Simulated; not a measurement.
# Ti2C: under pressure, part 2 of 4

This session takes Ti2C and sets out to follow cell and modes under pressure.

DFT LDA, scalar-relativistic, plane waves, PAW.

## (3) Phonons at Γ at 8 GPa

input.yaml

```yaml
crystal:
  lattice:
    - [1.4943284989, 0.8627509611, 4.631381709]
    - [-1.4943284989, 0.8627509611, 4.631381709]
    - [0.0, -1.7255019222, 4.631381709]
  atoms:
    - { symbol: Ti, position: [0.2479531262, 0.2479531262, 0.2479531262] }
    - { symbol: Ti, position: [0.7520468738, 0.7520468738, 0.7520468738] }
    - { symbol: C, position: [0.5, 0.5, 0.5] }
basis:
  ecutwfc: 420
kpoints:
  mp_grid: { grid: [18, 18, 18] }
hamiltonian:
  xc: lda
scf:
  occupations: { method: fermi_dirac, width: 0.15 }
output:
  eigenvalues: true
phonons:
  method: dfpt
  eigenvectors: true
```

Command:

```bash
> dft run input.yaml --threads 1 --pin off --max-ram 3072MiB --backend cpu --events-out ev --progress --plain --runs-dir out
```

The log of the run:

```text
Warning: RAYON_NUM_THREADS=1 ignored (pool sized by the plan → 1); use --threads N
band count auto-derived: 19 (N_el = 28.0; filled up to band 14; 18 by the electrons, moments and atoms)
Engine: dft, x86_64-unknown-linux-gnu
Pseudopotentials: kind: paw
Pseudopotential: Ti, paw, valence charge 12, recommended cutoff 420 eV (normal), Ti.paw
Pseudopotential: C, paw, valence charge 4, recommended cutoff 420 eV (normal), C.paw
Functional definition: SPW92
  exchange = slater_x
  correlation = pw_c
Crystal: 3 atoms, lattice volume = 35.826 Å³
Basis set: ecut = 420 eV, 675 PW (Γ), exchange–correlation on 72×72×72 points (8 copies of the dense FFT grid, shifted against one another)
Bands: 19, of which v1, the nominal top of the filled ones, is band 14 counted from 1 (13 counted from 0)
Symmetry: 12 space group operations
k-points: 1550 of 5832 (irreducible under 2 space group operations, time reversal used)
Non-local potential: Ti, projectors of the file, l = 0: 3, l = 1: 2, l = 2: 3, l = 3: 1
Non-local potential: C, projectors of the file, l = 0: 2, l = 1: 2, l = 2: 1
PAW form: soft (Blöchl's): semilocal exchange-correlation on the pseudo side does not see the compensation charge
PAW frozen core: Ti, regenerated for the run's functional, and the local potential with it (the file was generated under x = pbe(κ = 0.804, μ = 0.2195149727645171), c = pbe(β = 0.06672455060314922))
PAW frozen core: C, regenerated for the run's functional, and the local potential with it (the file was generated under x = pbe(κ = 0.804, μ = 0.2195149727645171), c = pbe(β = 0.06672455060314922))
PAW one-centre angular grid: Ti, 590 points (default); XC on 64 Gauss nodes
PAW one-centre angular grid: C, 110 points (default); XC on 64 Gauss nodes
Initial density: superposition of atomic densities (neutral atoms: chi_scale 0, normalization atom), corrected by the library's trained network
Initial wavefunctions: pseudopotential atomic-orbital guess
Functional: x = slater, c = lda
SCF iter   1: F=—  HF=-5145.765239 eV  |F-HF|=—  |Δ(HF+E_count)|=         —  Δρ=8.38e-3  dr2=1.43e-2  ethr=1.77e-3  ⟨swp⟩=4.5  Hψ=125887  notcnv=0
preconditioner: auto → Kerker (q_TF=auto, 2.618 Å⁻¹)  [metal: Δε(μ)=0.005 eV  Ē_g=5.926 eV  σ=0.150 eV  W_gap=0.01  n_scr=14 (ndim 8)  ℏωp=21.5 eV  f_vac=0.000  D(μ)=1.60/eV (n_scr^D=16)]
SCF iter   2: F=—  HF=-5145.762214 eV  |F-HF|=—  |Δ(HF+E_count)|=   3.02e-3  Δρ=4.68e-3  dr2=5.61e-3  ethr=5.11e-5  ⟨swp⟩=1.0  Hψ=41850  notcnv=0
SCF iter   3: F=—  HF=-5145.760998 eV  |F-HF|=—  |Δ(HF+E_count)|=   1.22e-3  Δρ=7.53e-4  dr2=3.19e-4  ethr=2.00e-5  ⟨swp⟩=2.1  Hψ=34408  notcnv=0
SCF iter   4: F=—  HF=-5145.760930 eV  |F-HF|=—  |Δ(HF+E_count)|=   6.80e-5  Δρ=2.34e-4  dr2=2.44e-5  ethr=1.14e-6  ⟨swp⟩=2.0  Hψ=36102  notcnv=0
SCF iter   5: F=—  HF=-5145.760924 eV  |F-HF|=—  |Δ(HF+E_count)|=   6.49e-6  Δρ=6.80e-5  dr2=2.64e-6  ethr=8.71e-8  ⟨swp⟩=2.0  Hψ=39049  notcnv=0
SCF iter   6: F=—  HF=-5145.760923 eV  |F-HF|=—  |Δ(HF+E_count)|=   3.06e-7  Δρ=1.66e-5  dr2=7.80e-8  ethr=9.43e-9  ⟨swp⟩=2.0  Hψ=38538  notcnv=0
SCF iter   7: F=—  HF=-5145.760923 eV  |F-HF|=—  |Δ(HF+E_count)|=   2.14e-8  Δρ=4.42e-6  dr2=5.15e-9  ethr=2.79e-10  ⟨swp⟩=2.3  Hψ=49417  notcnv=0
SCF iter   8: F=—  HF=-5145.760923 eV  |F-HF|=—  |Δ(HF+E_count)|=  6.69e-10  Δρ=1.06e-6  dr2=4.26e-10  ethr=1.84e-11  ⟨swp⟩=3.0  Hψ=51179  notcnv=0
SCF iter   9: F=-5145.760923 eV  HF=-5145.760923 eV  |F-HF|=4.55e-12  |Δ(HF+E_count)|=  8.91e-11  Δρ=1.76e-7  dr2=6.78e-12  ethr=1.00e-12  ⟨swp⟩=3.3  Hψ=130044  notcnv=0
the search or the solves at the SCF's close seem to have found levels that the self-consistency loop had missed (the run counts 2). By its estimate they hold under 1e-12 electrons; where the run keeps them, the occupations were computed again with them
SCF 1 converged in 9 iterations: F = -5145.760923 eV  dr2 = 6.78e-12
DFPT response loops at Γ: preconditioner auto → Kerker (q_TF=auto, 2.618 Å⁻¹) (partly filled bands, converged f_vac=0.000); β = 1.00, the filter's whole step (`scf.mixing.beta` (0.50) is not read by the response loops under this deck's `scf.mixing.preconditioner`; to damp them name `kerker` or `kerker_dos`, under which they read `scf.mixing.beta`, and type it under 1.00, their step now; both keys bind the ground state too); Broyden in place of MSR1
the response loops of the zone centre start from zero, take more passes and end by a threshold: the memory limit or budget leaves too little room for the subspace of the ground state's own states beside the solves, or none could be made (phonons.method)
```

Wall time 10 min (1 thread of AMD EPYC 7R43 (Zen 3), shared host).

Time ran out before the run ended; nothing from it is used below.

## (4) Elastic constants at 8 GPa

input.yaml, as its differences from that of step 3:

```diff
@@ -18,5 +18,8 @@
 output:
+  forces: true
+  stress: true
   eigenvalues: true
-phonons:
-  method: dfpt
-  eigenvectors: true
+elastic:
+  mode: relaxed_ion
+  amplitude: 0.005
+  stencil: two_point
```

Command:

```bash
> dft run input.yaml --threads 1 --pin off --max-ram 3072MiB --backend cpu --events-out ev --progress --plain --runs-dir out
```

The log of the run:

```text
Warning: RAYON_NUM_THREADS=1 ignored (pool sized by the plan → 1); use --threads N
band count auto-derived: 20 (N_el = 28.0; filled up to band 14; 18 by the electrons, moments and atoms)
[... 7 set-up lines as earlier in the session ...]
Crystal: 3 atoms, lattice volume = 35.826 Å³
Basis set: ecut = 420 eV, 675 PW (Γ)
Bands: 20, of which v1, the nominal top of the filled ones, is band 14 counted from 1 (13 counted from 0)
[... 2 set-up lines as earlier in the session ...]
k-points: 580 of 5832
[... 10 set-up lines as earlier in the session ...]
SCF iter   1: F=—  HF=-5145.765260 eV  |F-HF|=—  |Δ(HF+E_count)|=         —  Δρ=8.38e-3  dr2=1.43e-2  ethr=1.77e-3  ⟨swp⟩=4.5  Hψ=49762  notcnv=0
preconditioner: auto → Kerker (q_TF=auto, 2.618 Å⁻¹)  [metal: Δε(μ)=0.005 eV  Ē_g=6.253 eV  σ=0.150 eV  W_gap=0.01  n_scr=14 (ndim 8)  ℏωp=21.5 eV  f_vac=0.000  D(μ)=1.60/eV (n_scr^D=16)]
SCF iter   2: F=—  HF=-5145.762215 eV  |F-HF|=—  |Δ(HF+E_count)|=   3.05e-3  Δρ=4.68e-3  dr2=5.61e-3  ethr=5.11e-5  ⟨swp⟩=1.0  Hψ=16240  notcnv=0
SCF iter   3: F=—  HF=-5145.760997 eV  |F-HF|=—  |Δ(HF+E_count)|=   1.22e-3  Δρ=7.44e-4  dr2=3.04e-4  ethr=2.00e-5  ⟨swp⟩=2.0  Hψ=13279  notcnv=0
SCF iter   4: F=—  HF=-5145.760930 eV  |F-HF|=—  |Δ(HF+E_count)|=   6.75e-5  Δρ=2.04e-4  dr2=2.09e-5  ethr=1.09e-6  ⟨swp⟩=2.1  Hψ=13693  notcnv=0
SCF iter   5: F=—  HF=-5145.760924 eV  |F-HF|=—  |Δ(HF+E_count)|=   6.32e-6  Δρ=5.72e-5  dr2=1.81e-6  ethr=7.46e-8  ⟨swp⟩=2.0  Hψ=14629  notcnv=0
SCF iter   6: F=—  HF=-5145.760923 eV  |F-HF|=—  |Δ(HF+E_count)|=   1.74e-7  Δρ=1.45e-5  dr2=5.44e-8  ethr=6.47e-9  ⟨swp⟩=2.0  Hψ=15038  notcnv=0
SCF iter   7: F=—  HF=-5145.760923 eV  |F-HF|=—  |Δ(HF+E_count)|=   1.49e-8  Δρ=3.98e-6  dr2=4.09e-9  ethr=1.94e-10  ⟨swp⟩=2.2  Hψ=18536  notcnv=0
SCF iter   8: F=—  HF=-5145.760923 eV  |F-HF|=—  |Δ(HF+E_count)|=  7.67e-10  Δρ=9.89e-7  dr2=3.44e-10  ethr=1.46e-11  ⟨swp⟩=2.7  Hψ=19902  notcnv=0
SCF iter   9: F=—  HF=-5145.760923 eV  |F-HF|=—  |Δ(HF+E_count)|=  8.00e-11  Δρ=1.61e-7  dr2=5.90e-12  ethr=1.23e-12  ⟨swp⟩=3.0  Hψ=22779  notcnv=0
SCF iter  10: F=—  HF=-5145.760923 eV  |F-HF|=—  |Δ(HF+E_count)|=  9.09e-13  Δρ=2.45e-8  dr2=1.60e-13  ethr=2.11e-14 (applied; sched 1.00e-12)  ⟨swp⟩=2.1  Hψ=18581  notcnv=0
SCF iter  11: F=-5145.760923 eV  HF=-5145.760923 eV  |F-HF|=9.09e-13  |Δ(HF+E_count)|=    0.00e0  Δρ=5.25e-9  dr2=7.39e-15  ethr=1.00e-12  ⟨swp⟩=3.8  Hψ=31992  notcnv=0
SCF 1 converged in 11 iterations: F = -5145.760923 eV  dr2 = 7.39e-15
Crystal: 3 atoms, lattice volume = 35.646 Å³
Symmetry: 4 space group operations
k-points: 1550 of 5832
[... 1 set-up line as earlier in the session ...]
Initial wavefunctions: pseudopotential atomic-orbital guess (no wavefunctions were taken with the density)
iter 1 solved again at ethr=1.11e-4 eV; its pass at ethr=3.10e-3 eV (dr2=3.10e-2 eV) is discarded
SCF iter   1: F=—  HF=-5145.761737 eV  |F-HF|=—  |Δ(HF+E_count)|=         —  Δρ=1.17e-2  dr2=3.09e-2  ethr=1.11e-4  ⟨swp⟩=1.0  Hψ=176897  notcnv=0
preconditioner: auto → Kerker (q_TF=auto, 2.621 Å⁻¹)  [metal: Δε(μ)=0.001 eV  Ē_g=6.331 eV  σ=0.150 eV  W_gap=0.00  n_scr=14 (ndim 8)  ℏωp=21.5 eV  f_vac=0.000  D(μ)=1.60/eV (n_scr^D=16)]
SCF iter   2: F=—  HF=-5145.752357 eV  |F-HF|=—  |Δ(HF+E_count)|=   9.38e-3  Δρ=4.77e-3  dr2=4.80e-3  ethr=1.10e-4  ⟨swp⟩=2.3  Hψ=49862  notcnv=0
SCF iter   3: F=—  HF=-5145.750794 eV  |F-HF|=—  |Δ(HF+E_count)|=   1.56e-3  Δρ=7.83e-4  dr2=1.72e-4  ethr=1.71e-5  ⟨swp⟩=2.9  Hψ=57598  notcnv=0
SCF iter   4: F=—  HF=-5145.750772 eV  |F-HF|=—  |Δ(HF+E_count)|=   2.23e-5  Δρ=1.33e-4  dr2=6.28e-6  ethr=6.16e-7  ⟨swp⟩=2.1  Hψ=41865  notcnv=0
SCF iter   5: F=—  HF=-5145.750769 eV  |F-HF|=—  |Δ(HF+E_count)|=   2.37e-6  Δρ=3.03e-5  dr2=3.53e-7  ethr=2.24e-8  ⟨swp⟩=2.4  Hψ=39448  notcnv=0
SCF iter   6: F=—  HF=-5145.750769 eV  |F-HF|=—  |Δ(HF+E_count)|=   7.23e-8  Δρ=8.43e-6  dr2=2.38e-8  ethr=1.26e-9  ⟨swp⟩=2.8  Hψ=53319  notcnv=0
SCF iter   7: F=—  HF=-5145.750769 eV  |F-HF|=—  |Δ(HF+E_count)|=   5.70e-9  Δρ=1.80e-6  dr2=1.03e-9  ethr=8.51e-11  ⟨swp⟩=2.5  Hψ=52865  notcnv=0
SCF iter   8: F=—  HF=-5145.750769 eV  |F-HF|=—  |Δ(HF+E_count)|=  2.61e-10  Δρ=4.52e-7  dr2=4.93e-11  ethr=3.68e-12  ⟨swp⟩=2.0  Hψ=48984  notcnv=0
SCF iter   9: F=—  HF=-5145.750769 eV  |F-HF|=—  |Δ(HF+E_count)|=  1.18e-11  Δρ=7.30e-8  dr2=2.59e-12  ethr=1.76e-13 (applied; sched 1.00e-12)  ⟨swp⟩=2.0  Hψ=49921  notcnv=0
SCF iter  10: F=—  HF=-5145.750769 eV  |F-HF|=—  |Δ(HF+E_count)|=  9.09e-13  Δρ=2.20e-8  dr2=2.26e-13  ethr=9.24e-15 (applied; sched 1.00e-12)  ⟨swp⟩=2.4  Hψ=44859  notcnv=0
SCF iter  11: F=-5145.750769 eV  HF=-5145.750769 eV  |F-HF|=2.73e-12  |Δ(HF+E_count)|=  9.09e-13  Δρ=5.00e-9  dr2=9.96e-15  ethr=1.00e-12  ⟨swp⟩=4.0  Hψ=86564  notcnv=0
SCF 2 converged in 11 iterations: F = -5145.750769 eV  dr2 = 9.96e-15
relax step   1: F+E_penalty+E_count = -5145.75076920 eV  Δ(F+E_penalty+E_count) = +0.000e0 eV  max|allowed force component| = 4.675e-2 eV/Å  Δτ_max = 0.0000 Å  (11 SCF iters, accepted)
[... 1 set-up line as earlier in the session ...]
iter 1 solved again at ethr=1.08e-6 eV; its pass at ethr=3.10e-3 eV (dr2=3.03e-4 eV) is discarded
SCF iter   1: F=—  HF=-5145.750965 eV  |F-HF|=—  |Δ(HF+E_count)|=         —  Δρ=5.74e-4  dr2=2.60e-4  ethr=1.08e-6  ⟨swp⟩=1.0  Hψ=145980  notcnv=0
preconditioner: auto → Kerker (q_TF=auto, 2.621 Å⁻¹)  [metal: Δε(μ)=0.004 eV  Ē_g=6.255 eV  σ=0.150 eV  W_gap=0.01  n_scr=14 (ndim 8)  ℏωp=21.5 eV  f_vac=0.000  D(μ)=1.62/eV (n_scr^D=16)]
SCF iter   2: F=—  HF=-5145.750928 eV  |F-HF|=—  |Δ(HF+E_count)|=   3.72e-5  Δρ=2.71e-4  dr2=7.54e-5  ethr=9.30e-7  ⟨swp⟩=1.9  Hψ=32892  notcnv=0
SCF iter   3: F=—  HF=-5145.750910 eV  |F-HF|=—  |Δ(HF+E_count)|=   1.86e-5  Δρ=6.12e-5  dr2=4.97e-6  ethr=2.69e-7  ⟨swp⟩=2.0  Hψ=37874  notcnv=0
SCF iter   4: F=—  HF=-5145.750906 eV  |F-HF|=—  |Δ(HF+E_count)|=   3.90e-6  Δρ=1.67e-5  dr2=1.14e-7  ethr=1.78e-8  ⟨swp⟩=2.0  Hψ=38951  notcnv=0
SCF iter   5: F=—  HF=-5145.750906 eV  |F-HF|=—  |Δ(HF+E_count)|=   4.85e-8  Δρ=4.62e-6  dr2=6.32e-9  ethr=4.08e-10  ⟨swp⟩=3.0  Hψ=61121  notcnv=0
SCF iter   6: F=—  HF=-5145.750906 eV  |F-HF|=—  |Δ(HF+E_count)|=   1.63e-9  Δρ=8.92e-7  dr2=3.00e-10  ethr=2.26e-11  ⟨swp⟩=2.4  Hψ=43333  notcnv=0
SCF iter   7: F=—  HF=-5145.750906 eV  |F-HF|=—  |Δ(HF+E_count)|=  7.46e-11  Δρ=2.32e-7  dr2=1.62e-11  ethr=1.07e-12  ⟨swp⟩=2.3  Hψ=41649  notcnv=0
SCF iter   8: F=—  HF=-5145.750906 eV  |F-HF|=—  |Δ(HF+E_count)|=  5.46e-12  Δρ=5.59e-8  dr2=8.41e-13  ethr=5.78e-14 (applied; sched 1.00e-12)  ⟨swp⟩=2.1  Hψ=47581  notcnv=0
SCF iter   9: F=-5145.750906 eV  HF=-5145.750906 eV  |F-HF|=9.09e-13  |Δ(HF+E_count)|=    0.00e0  Δρ=1.19e-8  dr2=6.65e-14  ethr=1.00e-12  ⟨swp⟩=4.4  Hψ=97402  notcnv=0
SCF 3 converged in 9 iterations: F = -5145.750906 eV  dr2 = 6.65e-14
relax step   2: F+E_penalty+E_count = -5145.75090557 eV  Δ(F+E_penalty+E_count) = -1.364e-4 eV  max|allowed force component| = 9.711e-3 eV/Å  Δτ_max = 0.0023 Å  (9 SCF iters, accepted)
SCF iter   1: F=—  HF=-5145.750913 eV  |F-HF|=—  |Δ(HF+E_count)|=         —  Δρ=8.35e-5  dr2=1.19e-6  ethr=5.98e-7  ⟨swp⟩=6.1  Hψ=106211  notcnv=0
preconditioner: auto → Kerker (q_TF=auto, 2.621 Å⁻¹)  [metal: Δε(μ)=0.002 eV  Ē_g=6.258 eV  σ=0.150 eV  W_gap=0.00  n_scr=14 (ndim 8)  ℏωp=21.5 eV  f_vac=0.000  D(μ)=1.62/eV (n_scr^D=16)]
SCF iter   2: F=—  HF=-5145.750912 eV  |F-HF|=—  |Δ(HF+E_count)|=   4.70e-7  Δρ=4.34e-5  dr2=3.58e-7  ethr=4.24e-9  ⟨swp⟩=1.5  Hψ=44937  notcnv=0
SCF iter   3: F=—  HF=-5145.750912 eV  |F-HF|=—  |Δ(HF+E_count)|=   1.30e-7  Δρ=5.20e-6  dr2=7.94e-9  ethr=1.28e-9  ⟨swp⟩=2.9  Hψ=49685  notcnv=0
SCF iter   4: F=—  HF=-5145.750912 eV  |F-HF|=—  |Δ(HF+E_count)|=   2.18e-9  Δρ=1.27e-6  dr2=3.89e-10  ethr=2.84e-11  ⟨swp⟩=2.0  Hψ=37376  notcnv=0
SCF iter   5: F=—  HF=-5145.750912 eV  |F-HF|=—  |Δ(HF+E_count)|=  6.09e-11  Δρ=3.10e-7  dr2=3.04e-11  ethr=1.39e-12  ⟨swp⟩=2.3  Hψ=43116  notcnv=0
SCF iter   6: F=—  HF=-5145.750912 eV  |F-HF|=—  |Δ(HF+E_count)|=  4.55e-12  Δρ=6.48e-8  dr2=1.33e-12  ethr=1.09e-13 (applied; sched 1.00e-12)  ⟨swp⟩=3.0  Hψ=60086  notcnv=0
SCF iter   7: F=—  HF=-5145.750912 eV  |F-HF|=—  |Δ(HF+E_count)|=  9.09e-13  Δρ=1.73e-8  dr2=1.44e-13  ethr=1.00e-12  ⟨swp⟩=4.6  Hψ=94762  notcnv=0
SCF iter   8: F=-5145.750912 eV  HF=-5145.750912 eV  |F-HF|=9.09e-13  |Δ(HF+E_count)|=    0.00e0  Δρ=3.24e-9  dr2=6.24e-15  ethr=1.00e-12  ⟨swp⟩=3.8  Hψ=83683  notcnv=0
SCF 4 converged in 8 iterations: F = -5145.750912 eV  dr2 = 6.24e-15
relax step   3: F+E_penalty+E_count = -5145.75091192 eV  Δ(F+E_penalty+E_count) = -6.354e-6 eV  max|allowed force component| = 1.342e-3 eV/Å  Δτ_max = 0.0006 Å  (8 SCF iters, accepted)
SCF iter   1: F=—  HF=-5145.750912 eV  |F-HF|=—  |Δ(HF+E_count)|=         —  Δρ=1.73e-5  dr2=1.29e-7  ethr=1.32e-9  ⟨swp⟩=6.6  Hψ=149806  notcnv=0
preconditioner: auto → Kerker (q_TF=auto, 2.621 Å⁻¹)  [metal: Δε(μ)=0.003 eV  Ē_g=6.259 eV  σ=0.150 eV  W_gap=0.00  n_scr=14 (ndim 8)  ℏωp=21.5 eV  f_vac=0.000  D(μ)=1.62/eV (n_scr^D=16)]
SCF iter   2: F=—  HF=-5145.750912 eV  |F-HF|=—  |Δ(HF+E_count)|=   2.47e-8  Δρ=8.72e-6  dr2=3.89e-8  ethr=4.60e-10  ⟨swp⟩=1.0  Hψ=43400  notcnv=0
SCF iter   3: F=—  HF=-5145.750912 eV  |F-HF|=—  |Δ(HF+E_count)|=   1.02e-8  Δρ=1.42e-6  dr2=1.80e-9  ethr=1.39e-10  ⟨swp⟩=2.0  Hψ=38314  notcnv=0
SCF iter   4: F=—  HF=-5145.750912 eV  |F-HF|=—  |Δ(HF+E_count)|=  5.38e-10  Δρ=3.43e-7  dr2=7.44e-11  ethr=6.44e-12  ⟨swp⟩=2.0  Hψ=40020  notcnv=0
SCF iter   5: F=—  HF=-5145.750912 eV  |F-HF|=—  |Δ(HF+E_count)|=  1.91e-11  Δρ=9.93e-8  dr2=3.87e-12  ethr=2.66e-13 (applied; sched 1.00e-12)  ⟨swp⟩=2.2  Hψ=42578  notcnv=0
SCF iter   6: F=—  HF=-5145.750912 eV  |F-HF|=—  |Δ(HF+E_count)|=  9.09e-13  Δρ=2.61e-8  dr2=2.41e-13  ethr=1.38e-14 (applied; sched 1.00e-12)  ⟨swp⟩=2.9  Hψ=56474  notcnv=0
SCF iter   7: F=-5145.750912 eV  HF=-5145.750912 eV  |F-HF|=0.00e0  |Δ(HF+E_count)|=  9.09e-13  Δρ=9.41e-9  dr2=2.77e-14  ethr=1.00e-12  ⟨swp⟩=4.1  Hψ=89079  notcnv=0
SCF 5 converged in 7 iterations: F = -5145.750912 eV  dr2 = 2.77e-14
relax step   4: F+E_penalty+E_count = -5145.75091208 eV  Δ(F+E_penalty+E_count) = -1.559e-7 eV  max|allowed force component| = 3.900e-5 eV/Å  Δτ_max = 0.0001 Å  (7 SCF iters, accepted)
iter 1 solved again at ethr=1.00e-12 eV; its pass at ethr=3.10e-3 eV (dr2=2.18e-14 eV) is discarded
SCF iter   1: F=—  HF=-5145.750912 eV  |F-HF|=—  |Δ(HF+E_count)|=         —  Δρ=9.42e-9  dr2=2.78e-14  ethr=1.00e-12  ⟨swp⟩=2.0  Hψ=166618  notcnv=0
iter 2 did not close the SCF: its close was put off for the readings that it lacked (scf_convergence_deferred on its scf_iter line)
SCF iter   2: F=-5145.750912 eV  HF=-5145.750912 eV  |F-HF|=9.09e-13  |Δ(HF+E_count)|=  1.82e-12  Δρ=4.07e-9  dr2=6.30e-15  ethr=3.57e-16 (applied; sched 1.00e-12)  ⟨swp⟩=2.0  Hψ=41802  notcnv=0
iter 3 did not close the SCF: its close was put off for the readings that it lacked (scf_convergence_deferred on its scf_iter line)
SCF iter   3: F=-5145.750912 eV  HF=-5145.750912 eV  |F-HF|=9.09e-13  |Δ(HF+E_count)|=  1.82e-12  Δρ=1.58e-9  dr2=1.11e-15  ethr=3.57e-16 (applied; sched 1.00e-12)  ⟨swp⟩=1.0  Hψ=31000  notcnv=0
iter 4 did not close the SCF: its close was put off for the readings that it lacked (scf_convergence_deferred on its scf_iter line)
SCF iter   4: F=-5145.750912 eV  HF=-5145.750912 eV  |F-HF|=0.00e0  |Δ(HF+E_count)|=    0.00e0  Δρ=2.53e-10  dr2=4.17e-17  ethr=3.57e-16 (applied; sched 1.00e-12)  ⟨swp⟩=1.0  Hψ=31000  notcnv=0
iter 5 did not close the SCF: its close was put off for the readings that it lacked (scf_convergence_deferred on its scf_iter line)
SCF iter   5: F=-5145.750912 eV  HF=-5145.750912 eV  |F-HF|=1.82e-12  |Δ(HF+E_count)|=  1.82e-12  Δρ=1.45e-10  dr2=7.27e-18  ethr=3.57e-16 (applied; sched 1.00e-12)  ⟨swp⟩=1.0  Hψ=31000  notcnv=0
SCF iter   6: F=-5145.750912 eV  HF=-5145.750912 eV  |F-HF|=1.82e-12  |Δ(HF+E_count)|=  1.82e-12  Δρ=5.22e-11  dr2=1.86e-18  ethr=1.00e-12  ⟨swp⟩=1.7  Hψ=69622  notcnv=0
SCF 6 converged in 6 iterations: F = -5145.750912 eV  dr2 = 1.86e-18
Crystal: 3 atoms, lattice volume = 36.005 Å³
iter 1 solved again at ethr=1.14e-4 eV; its pass at ethr=3.10e-3 eV (dr2=3.18e-2 eV) is discarded
SCF iter   1: F=—  HF=-5145.779739 eV  |F-HF|=—  |Δ(HF+E_count)|=         —  Δρ=1.18e-2  dr2=3.18e-2  ethr=1.14e-4  ⟨swp⟩=1.0  Hψ=177198  notcnv=0
preconditioner: auto → Kerker (q_TF=auto, 2.616 Å⁻¹)  [metal: Δε(μ)=0.002 eV  Ē_g=6.147 eV  σ=0.150 eV  W_gap=0.00  n_scr=14 (ndim 8)  ℏωp=21.4 eV  f_vac=0.000  D(μ)=1.67/eV (n_scr^D=16)]
SCF iter   2: F=—  HF=-5145.770226 eV  |F-HF|=—  |Δ(HF+E_count)|=   9.51e-3  Δρ=4.68e-3  dr2=4.71e-3  ethr=1.14e-4  ⟨swp⟩=2.3  Hψ=50208  notcnv=0
SCF iter   3: F=—  HF=-5145.768701 eV  |F-HF|=—  |Δ(HF+E_count)|=   1.52e-3  Δρ=8.24e-4  dr2=1.90e-4  ethr=1.68e-5  ⟨swp⟩=2.9  Hψ=56351  notcnv=0
SCF iter   4: F=—  HF=-5145.768674 eV  |F-HF|=—  |Δ(HF+E_count)|=   2.68e-5  Δρ=1.39e-4  dr2=6.84e-6  ethr=6.77e-7  ⟨swp⟩=2.1  Hψ=41637  notcnv=0
SCF iter   5: F=—  HF=-5145.768672 eV  |F-HF|=—  |Δ(HF+E_count)|=   1.78e-6  Δρ=2.97e-5  dr2=3.58e-7  ethr=2.44e-8  ⟨swp⟩=2.3  Hψ=37838  notcnv=0
SCF iter   6: F=—  HF=-5145.768672 eV  |F-HF|=—  |Δ(HF+E_count)|=   7.09e-7  Δρ=8.87e-6  dr2=2.62e-8  ethr=1.28e-9  ⟨swp⟩=2.6  Hψ=49589  notcnv=0
SCF iter   7: F=—  HF=-5145.768672 eV  |F-HF|=—  |Δ(HF+E_count)|=   6.43e-9  Δρ=1.89e-6  dr2=1.17e-9  ethr=9.36e-11  ⟨swp⟩=2.4  Hψ=51616  notcnv=0
SCF iter   8: F=—  HF=-5145.768672 eV  |F-HF|=—  |Δ(HF+E_count)|=  2.88e-10  Δρ=4.58e-7  dr2=4.94e-11  ethr=4.17e-12  ⟨swp⟩=2.1  Hψ=49161  notcnv=0
SCF iter   9: F=—  HF=-5145.768672 eV  |F-HF|=—  |Δ(HF+E_count)|=  1.00e-11  Δρ=6.86e-8  dr2=2.13e-12  ethr=1.76e-13 (applied; sched 1.00e-12)  ⟨swp⟩=2.3  Hψ=52529  notcnv=0
SCF iter  10: F=—  HF=-5145.768672 eV  |F-HF|=—  |Δ(HF+E_count)|=  9.09e-13  Δρ=1.99e-8  dr2=1.92e-13  ethr=7.59e-15 (applied; sched 1.00e-12)  ⟨swp⟩=2.3  Hψ=42674  notcnv=0
```

Run time: 8.1 min. Hardware: 1 thread of AMD EPYC 7R43 (Zen 3), shared host.

Time ran out before the run ended; nothing from it is used below.

[end of part 2 of 4]
